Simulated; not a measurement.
**GeNH2 (doublet): one geometry, many settings at angle N2–Ge1–H3 = 142.2°**

What do other methods and options give for GeNH2 (doublet) at this geometry, and how long do they take?

Computed with an electronic-structure code, Gaussian basis. Level: the settings change from run to run.

28 further runs of the same task are left out: 1 for a mislabelled method, 12 for a known fault of the program, 12 that didn't finish, 3 set aside as unsound or not needed.

## Step 1: The geometry

The geometry derives from a PBE0/def2-TZVP stationary point (not a proven minimum). One angle is set to the value named; bond lengths are kept. No spin-orbit coupling is included. The filled d shell of Ge may be among the frozen orbitals whatever the setting's name suggests; the logs give the count.

4 atoms, charge 0, spin multiplicity 2.

Atoms are counted from 1 here; the program's logs count them from 0.

Bond lengths: Ge1–N2 1.713 Å, Ge1–H3 1.581 Å, N2–H4 1.013 Å. Angles: N2–Ge1–H3 142.2°, Ge1–N2–H4 127.4°.

## Step 2: MP2 on UHF/STO-3G

Input file in.yaml:

```yaml
crystal:
  periodic: [false, false, false]
  atoms:
    - {symbol: Ge, position_ang: [0.000000, 0.045104, 0.279230]}
    - {symbol: N, position_ang: [0.000000, -0.239124, -1.409809]}
    - {symbol: H, position_ang: [0.000000, 1.207946, 1.350314]}
    - {symbol: H, position_ang: [0.000000, -1.135508, -1.882612]}
basis:
  gaussian: {orbitals: STO-3G}
magnetization: {spin_polarized: true, initial_magnetization: 1}
hamiltonian: {pseudopotentials: {relativity: none}}
correlation: {method: mp2, electrons: valence}
```

Run with:

```sh
$ dft run in.yaml --threads 1 --pin off --events-out ev --progress --plain --max-ram 2393MiB
```

Standard output:

```text
Functional definition: HF
  name "HF"
  cite "Fock, Z. Phys. 61, 126 (1930) doi:10.1007/BF01340294"
  parent pbe
  exchange = exact_x
  correlation = 0
270 factors; integrals over basis functions are off by at most 2.7e-5 eV
mean field evaluation 1: about -57318.1704 eV, gradient 1.8e1 eV
mean field evaluation 2: about -57318.2025 eV, gradient 1.8e1 eV
mean field evaluation 4: about -57320.8304 eV, gradient 1.7e0 eV
mean field evaluation 8: about -57320.8983 eV, gradient 3.9e-1 eV
mean field evaluation 16: about -57321.2253 eV, gradient 1.6e-4 eV
mean field evaluation 32: about -57320.3802 eV, gradient 3.8e0 eV
mean field evaluation 64: about -57318.1704 eV, gradient 1.8e1 eV
mean field evaluation 96: about -57320.0093 eV, gradient 3.2e0 eV
mean field evaluation 128: about -57320.2800 eV, gradient 2.7e-2 eV
mean field -57321.61967564 eV, -2106.5306690904 hartree, gradient 1.7e-6 eV, S^2 1.418775; 11 other end points of the search recorded, 0 dependent functions left out
10 core orbitals not correlated: weight in the atoms' cores, before any rotation towards them, 1.000 or more for the frozen orbitals, at most 0.000 for the correlated occupied ones
reference -57321.61967564 eV, -2106.5306690904 hartree; 11, 10 occupied and 4, 5 virtual orbitals, 270 factors
second order -1.73100484 eV of doubles, -0.00000000 eV of singles
Total energy: -57323.35068047 eV, -2106.5942823448 hartree
```

Wall time 0.81 s (1 thread of Arm Neoverse V2, shared host).

From the report: ⟨S²⟩ of the determinant 1.419 (pure doublet: 0.75). The determinant is far from a pure spin state, so its energy mixes those of several spin states (harmless only where they are near-degenerate, as at dissociation).

## Step 3: CASSCF(3,7)/cc-pVDZ

Input file in.yaml:

```yaml
crystal:
  periodic: [false, false, false]
  atoms:
    - {symbol: Ge, position_ang: [0.000000, 0.045104, 0.279230]}
    - {symbol: N, position_ang: [0.000000, -0.239124, -1.409809]}
    - {symbol: H, position_ang: [0.000000, 1.207946, 1.350314]}
    - {symbol: H, position_ang: [0.000000, -1.135508, -1.882612]}
basis:
  gaussian: {orbitals: cc-pVDZ}
magnetization: {spin_polarized: false, initial_magnetization: 1}
correlation: {active_space: {window: {electrons: 3, orbitals: 7}}}
output: {forces: true}
```

Same command.

Standard output, shortened:

```text
Functional definition: HF
  name "HF"
  cite "Fock, Z. Phys. 61, 126 (1930) doi:10.1007/BF01340294"
  parent pbe
[...]
551 factors; integrals over basis functions are off by at most 1.2e-3 eV
[...]
mean field -57982.95041272 eV, -2130.8341254121 hartree, gradient 9.8e-7 eV, S^2 0.750000; 7 other end points of the search recorded, 0 dependent functions left out
reference -57982.95041272 eV, -2130.8341254121 hartree; 21, 20 occupied and 30, 31 virtual orbitals, 551 factors
state -57984.07342402 eV, -2130.8753953162 hartree
[...]
Total energy: -57984.07342402 eV, -2130.8753953162 hartree
Atom 0 at     0.000000     0.045104     0.279230 Å, force    -0.000000    -1.911739     0.732304 eV/Å
Atom 1 at     0.000000    -0.239124    -1.409809 Å, force     0.000000     1.472070    -0.308876 eV/Å
Atom 2 at     0.000000     1.207946     1.350314 Å, force     0.000000     0.382070    -1.190281 eV/Å
Atom 3 at     0.000000    -1.135508    -1.882612 Å, force    -0.000000     0.057600     0.766853 eV/Å
Dipole moment:    -0.000000    -0.090059     0.277474 e Å
```

It took 8 s on 1 thread of Arm Neoverse V2, shared host.

From the report: 147 determinants; active occupations 1.87, 0.99, 0.12, 0.01, 0.00, 0.00, 0.00.

## Step 4: HF/cc-pVDZ

in.yaml: that of step 3 with these lines changed.

```diff
@@ -9,4 +9,4 @@
   gaussian: {orbitals: cc-pVDZ}
-magnetization: {spin_polarized: false, initial_magnetization: 1}
-correlation: {active_space: {window: {electrons: 3, orbitals: 7}}}
-output: {forces: true}
+magnetization: {spin_polarized: true, initial_magnetization: 1}
+hamiltonian: {xc: hf}
+output: {forces: true, orbitals: {seedname: orbitals}}
```

Same command.

Standard output, shortened:

```text
Functional definition: HF
  name "HF"
  cite "Fock, Z. Phys. 61, 126 (1930) doi:10.1007/BF01340294"
  parent pbe
[...]
551 factors; integrals over basis functions are off by at most 1.2e-3 eV
[...]
mean field -57983.29292714 eV, -2130.8467125848 hartree, gradient 2.5e-6 eV, S^2 1.275905; 4 other end points of the search recorded, 0 dependent functions left out
[...]
reference -57983.29292714 eV, -2130.8467125848 hartree; 21, 20 occupied and 30, 31 virtual orbitals, 551 factors
Total energy: -57983.29292714 eV, -2130.8467125848 hartree
Atom 0 at     0.000000     0.045104     0.279230 Å, force    -0.000000    -1.709303     1.838922 eV/Å
Atom 1 at     0.000000    -0.239124    -1.409809 Å, force     0.000000     1.225309    -1.399569 eV/Å
Atom 2 at     0.000000     1.207946     1.350314 Å, force    -0.000000     0.410625    -1.154234 eV/Å
Atom 3 at     0.000000    -1.135508    -1.882612 Å, force     0.000000     0.073369     0.714880 eV/Å
Dipole moment:    -0.000000    -0.122626     0.186021 e Å
```

Run time: 2.9 s. Hardware: 1 thread of Arm Neoverse V2, shared host.

From the report: ⟨S²⟩ of the determinant 1.276 (pure doublet: 0.75). The determinant is far from a pure spin state, so its energy mixes those of several spin states (harmless only where they are near-degenerate, as at dissociation).

## Step 5: MP2 on ROHF/6-31G

in.yaml: that of step 4 with these lines changed.

```diff
@@ -8,5 +8,5 @@
 basis:
-  gaussian: {orbitals: cc-pVDZ}
-magnetization: {spin_polarized: true, initial_magnetization: 1}
-hamiltonian: {xc: hf}
-output: {forces: true, orbitals: {seedname: orbitals}}
+  gaussian: {orbitals: 6-31G}
+magnetization: {spin_polarized: false, initial_magnetization: 1}
+correlation: {method: mp2, electrons: outside_noble_gas}
+output: {forces: true}
```

The command is unchanged.

Standard output, shortened:

```text
Functional definition: HF
  name "HF"
  cite "Fock, Z. Phys. 61, 126 (1930) doi:10.1007/BF01340294"
  parent pbe
[...]
449 factors; integrals over basis functions are off by at most 4.9e-4 eV
[...]
mean field -57973.75531311 eV, -2130.4962117342 hartree, gradient 1.2e-6 eV, S^2 0.750000; 9 other end points of the search recorded, 0 dependent functions left out
[...]
unrestricted determinant -57974.11770819 eV, -2130.5095295077 hartree, S^2 1.2933
15 core orbitals not correlated: weight in the atoms' cores, before any rotation towards them, 0.994 or more for the frozen orbitals, at most 0.005 for the correlated occupied ones
reference -57973.75531311 eV, -2130.4962117342 hartree; 6, 5 occupied and 21, 22 virtual orbitals, 449 factors
second order -5.04705201 eV of doubles, -0.05799005 eV of singles
[...]
Total energy: -57978.86035517 eV, -2130.6838185693 hartree
Atom 0 at     0.000000     0.045104     0.279230 Å, force     0.000000    -2.104631     1.987376 eV/Å
Atom 1 at     0.000000    -0.239124    -1.409809 Å, force     0.000000     1.366940    -0.920498 eV/Å
Atom 2 at     0.000000     1.207946     1.350314 Å, force    -0.000000     1.039134    -0.881325 eV/Å
Atom 3 at     0.000000    -1.135508    -1.882612 Å, force    -0.000000    -0.301443    -0.185553 eV/Å
Dipole moment:     0.000000    -0.027641     0.109241 e Å
```

Wall time 3 s (1 thread of Arm Neoverse V2, shared host).

## Step 6: BCCD(T) on ROHF/STO-3G

in.yaml: that of step 5 with these lines changed.

```diff
@@ -8,5 +8,4 @@
 basis:
-  gaussian: {orbitals: 6-31G}
+  gaussian: {orbitals: STO-3G, fitting: {mean_field: def2-universal-jkfit}}
 magnetization: {spin_polarized: false, initial_magnetization: 1}
-correlation: {method: mp2, electrons: outside_noble_gas}
-output: {forces: true}
+correlation: {method: bccd_t, electrons: outside_noble_gas}
```

The command is unchanged.

Standard output, shortened:

```text
Functional definition: HF
  name "HF"
  cite "Fock, Z. Phys. 61, 126 (1930) doi:10.1007/BF01340294"
  parent pbe
[...]
379 factors; integrals over basis functions are off by at most 1.6e-2 eV
[...]
mean field -57320.79869187 eV, -2106.5004984933 hartree, gradient 7.2e-7 eV, S^2 0.750000; 8 other end points of the search recorded, 0 dependent functions left out
[...]
determinant -57320.79869187 eV, -2106.5004984933 hartree, with singles and doubles -57324.70463186 eV, -2106.6440391405 hartree
determinant -57320.79838248 eV, -2106.5004871237 hartree, with singles and doubles -57324.65689103 eV, -2106.6422846972 hartree
determinant -57319.04990056 eV, -2106.4362315981 hartree, with singles and doubles -57322.81536982 eV, -2106.5746100410 hartree
determinant -57319.02205708 eV, -2106.4352083690 hartree, with singles and doubles -57321.35679888 eV, -2106.5210085476 hartree
[...]
determinant -57320.79838248 eV, -2106.5004871237 hartree, with singles and doubles -57324.66210684 eV, -2106.6424763747 hartree
[...]
determinant -57320.59730613 eV, -2106.4930977039 hartree, with singles and doubles -57324.78848496 eV, -2106.6471206850 hartree
determinant -57320.59730613 eV, -2106.4930977039 hartree, with singles and doubles -57324.79079696 eV, -2106.6472056494 hartree
unrestricted determinant -57321.63715106 eV, -2106.5313113002 hartree, S^2 1.4188
15 core orbitals not correlated, not the lowest: weight in the atoms' cores, before any rotation towards them, 0.886 or more for the frozen orbitals, at most 0.191 for the correlated occupied ones
reference -57320.79869187 eV, -2106.5004984933 hartree; 6, 5 occupied and 4, 5 virtual orbitals, 379 factors
second order -3.36010594 eV of doubles, -0.04625182 eV of singles
cycle   1  -3.91232149 eV  change   -3.0e-3 eV  update   5.5e-2
[...]
cycle  13  -3.89330977 eV  change    1.2e-7 eV  update   1.0e-5
perturbative correction -0.17068651 eV, -0.0062726136 hartree
Total energy: -57324.86268814 eV, -2106.6498476018 hartree
```

It took 2.7 s on 1 thread of Arm Neoverse V2, shared host.

From the report: correlation -4.0640 eV; largest double amplitude 0.22.

## Step 7: BCCD on UHF/cc-pVDZ

Input file in.yaml:

```yaml
crystal:
  periodic: [false, false, false]
  atoms:
    - {symbol: Ge, position_ang: [0.000000, 0.045104, 0.279230]}
    - {symbol: N, position_ang: [0.000000, -0.239124, -1.409809]}
    - {symbol: H, position_ang: [0.000000, 1.207946, 1.350314]}
    - {symbol: H, position_ang: [0.000000, -1.135508, -1.882612]}
basis:
  gaussian: {orbitals: cc-pVDZ}
magnetization: {spin_polarized: true, initial_magnetization: 1}
correlation: {method: bccd, electrons: outside_noble_gas}
output: {forces: true}
```

Launched as before.

Standard output, shortened:

```text
Functional definition: HF
  name "HF"
  cite "Fock, Z. Phys. 61, 126 (1930) doi:10.1007/BF01340294"
  parent pbe
[...]
551 factors; integrals over basis functions are off by at most 1.2e-3 eV
[...]
mean field -57983.29292714 eV, -2130.8467125848 hartree, gradient 2.2e-6 eV, S^2 1.275905; 19 other end points of the search recorded, 0 dependent functions left out
determinant -57983.29292714 eV, -2130.8467125848 hartree, with singles and doubles -57990.57895644 eV, -2131.1144692230 hartree
determinant -57983.15177579 eV, -2130.8415253684 hartree, with singles and doubles -57990.60028115 eV, -2131.1152528915 hartree
determinant -57983.10803684 eV, -2130.8399179916 hartree, with singles and doubles -57990.62916466 eV, -2131.1163143410 hartree
determinant -57981.97081151 eV, -2130.7981257317 hartree, with singles and doubles -57988.77146855 eV, -2131.0480452683 hartree
[...]
reference -57983.10803684 eV, -2130.8399179916 hartree; 6, 5 occupied and 30, 31 virtual orbitals, 551 factors
second order -7.04561354 eV of doubles, -0.00000000 eV of singles
cycle   1  -7.45647013 eV  change    6.5e-2 eV  update   2.7e-2
[...]
cycle  15  -7.47797059 eV  change    7.0e-7 eV  update   1.3e-6
WARN: the results are in doubt because among natural orbitals full CI differs from the method by -0.122 eV
[...]
Total energy: -57990.58600743 eV, -2131.1147283419 hartree
Atom 0 at     0.000000     0.045104     0.279230 Å, force     0.000000    -2.308416     0.831920 eV/Å
Atom 1 at     0.000000    -0.239124    -1.409809 Å, force    -0.000000     1.971705    -0.202203 eV/Å
Atom 2 at     0.000000     1.207946     1.350314 Å, force     0.000000     0.847749    -0.903971 eV/Å
Atom 3 at     0.000000    -1.135508    -1.882612 Å, force     0.000000    -0.511038     0.274254 eV/Å
Dipole moment:    -0.000000    -0.042118     0.215690 e Å
In doubt: among natural orbitals full CI differs from the method by -0.122 eV
```

Wall time 19 s (1 thread of Arm Neoverse V2, shared host).

From the report: ⟨S²⟩ of the determinant 0.780 (pure doublet: 0.75); correlation -7.4780 eV; largest double amplitude 0.12. The program marks this result as in doubt; its last lines say why.

## Step 8: HF/cc-pVDZ

in.yaml: that of step 7 with these lines changed.

```diff
@@ -10,3 +10,4 @@
 magnetization: {spin_polarized: true, initial_magnetization: 1}
-correlation: {method: bccd, electrons: outside_noble_gas}
-output: {forces: true}
+hamiltonian: {xc: hf}
+scf: {lower_state_search: light}
+output: {orbitals: {seedname: orbitals}}
```

The command is unchanged.

Standard output, shortened:

```text
Functional definition: HF
  name "HF"
  cite "Fock, Z. Phys. 61, 126 (1930) doi:10.1007/BF01340294"
  parent pbe
[...]
551 factors; integrals over basis functions are off by at most 1.2e-3 eV
[...]
mean field -57983.29292714 eV, -2130.8467125848 hartree, gradient 2.5e-6 eV, S^2 1.275905; 4 other end points of the search recorded, 0 dependent functions left out
reference -57983.29292714 eV, -2130.8467125848 hartree; 21, 20 occupied and 30, 31 virtual orbitals, 551 factors
Total energy: -57983.29292714 eV, -2130.8467125848 hartree
```

Wall time 2.4 s (1 thread of Arm Neoverse V2, shared host).

From the report: ⟨S²⟩ of the determinant 1.276 (pure doublet: 0.75). The determinant is far from a pure spin state, so its energy mixes those of several spin states (harmless only where they are near-degenerate, as at dissociation).

## Step 9: BCCD(T) on ROHF/cc-pVDZ

in.yaml: that of step 8 with these lines changed.

```diff
@@ -9,5 +9,4 @@
   gaussian: {orbitals: cc-pVDZ}
-magnetization: {spin_polarized: true, initial_magnetization: 1}
-hamiltonian: {xc: hf}
-scf: {lower_state_search: light}
-output: {orbitals: {seedname: orbitals}}
+magnetization: {spin_polarized: false, initial_magnetization: 1}
+correlation: {method: bccd_t, electrons: valence, diis_vectors: 12}
+scf: {omitted_lower_state_checks: [cluster_reference]}
```

Launched as before.

Standard output, shortened:

```text
Functional definition: HF
  name "HF"
  cite "Fock, Z. Phys. 61, 126 (1930) doi:10.1007/BF01340294"
  parent pbe
[...]
551 factors; integrals over basis functions are off by at most 1.2e-3 eV
[...]
mean field -57982.95041272 eV, -2130.8341254121 hartree, gradient 9.8e-7 eV, S^2 0.750000; 7 other end points of the search recorded, 0 dependent functions left out
10 core orbitals not correlated: weight in the atoms' cores, before any rotation towards them, 1.000 or more for the frozen orbitals, at most 0.000 for the correlated occupied ones
reference -57982.95041272 eV, -2130.8341254121 hartree; 11, 10 occupied and 30, 31 virtual orbitals, 551 factors
second order -7.69403042 eV of doubles, -0.06944155 eV of singles
cycle   1  -7.67502225 eV  change    9.1e-2 eV  update   1.3e-1
[...]
cycle  15  -8.12835237 eV  change   -9.6e-6 eV  update   1.4e-5
perturbative correction -0.41687555 eV, -0.0153198938 hartree
Total energy: -57991.49564064 eV, -2131.1481567459 hartree
Checks for a lower state left out: cluster_reference
```

Wall time 3.2 s (1 thread of Arm Neoverse V2, shared host).

From the report: correlation -8.5452 eV; largest double amplitude 0.12.

## Step 10: BCCD on UHF/cc-pVDZ

in.yaml: that of step 9 with these lines changed.

```diff
@@ -9,4 +9,4 @@
   gaussian: {orbitals: cc-pVDZ}
-magnetization: {spin_polarized: false, initial_magnetization: 1}
-correlation: {method: bccd_t, electrons: valence, diis_vectors: 12}
-scf: {omitted_lower_state_checks: [cluster_reference]}
+magnetization: {spin_polarized: true, initial_magnetization: 1}
+correlation: {method: bccd, electrons: valence}
+accuracy: high
```

Launched as before.

Standard output, shortened:

```text
Functional definition: HF
  name "HF"
  cite "Fock, Z. Phys. 61, 126 (1930) doi:10.1007/BF01340294"
  parent pbe
[...]
1055 factors; integrals over basis functions are off by at most 4.4e-9 eV
[...]
mean field -57983.29313579 eV, -2130.8467202525 hartree, gradient 1.7e-8 eV, S^2 1.275909; 19 other end points of the search recorded, 0 dependent functions left out
determinant -57983.29313579 eV, -2130.8467202525 hartree, with singles and doubles -57991.07528023 eV, -2131.1327087859 hartree
determinant -57983.15198355 eV, -2130.8415330036 hartree, with singles and doubles -57991.09633032 eV, -2131.1334823624 hartree
determinant -57983.10824273 eV, -2130.8399255580 hartree, with singles and doubles -57991.12520821 eV, -2131.1345436053 hartree
determinant -57981.97102762 eV, -2130.7981336735 hartree, with singles and doubles -57989.27188183 eV, -2131.0664351172 hartree
[...]
determinant -57983.29313579 eV, -2130.8467202525 hartree, with singles and doubles -57991.10932219 eV, -2131.1339598046 hartree
determinant -57983.15198355 eV, -2130.8415330036 hartree, with singles and doubles -57991.10907929 eV, -2131.1339508783 hartree
determinant -57983.10824273 eV, -2130.8399255580 hartree, with singles and doubles -57991.12508426 eV, -2131.1345390500 hartree
10 core orbitals not correlated: weight in the atoms' cores, before any rotation towards them, 1.000 or more for the frozen orbitals, at most 0.000 for the correlated occupied ones
reference -57983.10824273 eV, -2130.8399255580 hartree; 11, 10 occupied and 30, 31 virtual orbitals, 1055 factors
second order -7.55033594 eV of doubles, -0.00000000 eV of singles
cycle   1  -7.94782892 eV  change    6.9e-2 eV  update   2.8e-2
[...]
cycle  27  -7.97086161 eV  change  -6.9e-10 eV  update   1.5e-9
WARN: the results are in doubt because among natural orbitals full CI differs from the method by -0.125 eV
Total energy: -57991.07910434 eV, -2131.1328493192 hartree
In doubt: among natural orbitals full CI differs from the method by -0.125 eV
```

Wall time 32 s (1 thread of Arm Neoverse V2, shared host).

From the report: ⟨S²⟩ of the determinant 0.780 (pure doublet: 0.75); correlation -7.9709 eV; largest double amplitude 0.12. The program marks this result as in doubt; its last lines say why.

## Step 11: All runs side by side

Where basis and cores are those of an earlier RCCSDT(Q)/cc-pVDZ run (-57991.0364 eV), and the state is the same kind, the miss against it is given. † marks a result that the program doubts.

```csv
level,correlated,functions,energy (eV),from RCCSDT(Q) (meV),time
MP2 on UHF/STO-3G,valence,25,-57323.3507,,0.81 s
"CASSCF(3,7)/cc-pVDZ",,51,-57984.0734,6963.0,8 s
HF/cc-pVDZ,,51,-57983.2929,7743.4,2.9 s
MP2 on ROHF/6-31G,outside noble gas,42,-57978.8604,,3 s
BCCD(T) on ROHF/STO-3G,outside noble gas,25,-57324.8627,,2.7 s
BCCD on UHF/cc-pVDZ †,outside noble gas,51,-57990.5860,450.4,19 s
HF/cc-pVDZ,,51,-57983.2929,7743.4,2.4 s
BCCD(T) on ROHF/cc-pVDZ,valence,51,-57991.4956,,3.2 s
BCCD on UHF/cc-pVDZ †,valence,51,-57991.0791,,32 s
```

## Step 12: Outcome

```
quantity                        value
    runs                            9
quickest    MP2 on UHF/STO-3G, 0.81 s
 slowest  BCCD on UHF/cc-pVDZ †, 32 s
```

In words: Total energies in different bases, with other cores or another treatment of relativity can't be set against each other. BCCD on UHF/cc-pVDZ † took 40 times as long as MP2 on UHF/STO-3G; the jobs differ in more than the method. Hartree-Fock, CASSCF and CASCI lack dynamic correlation by design.
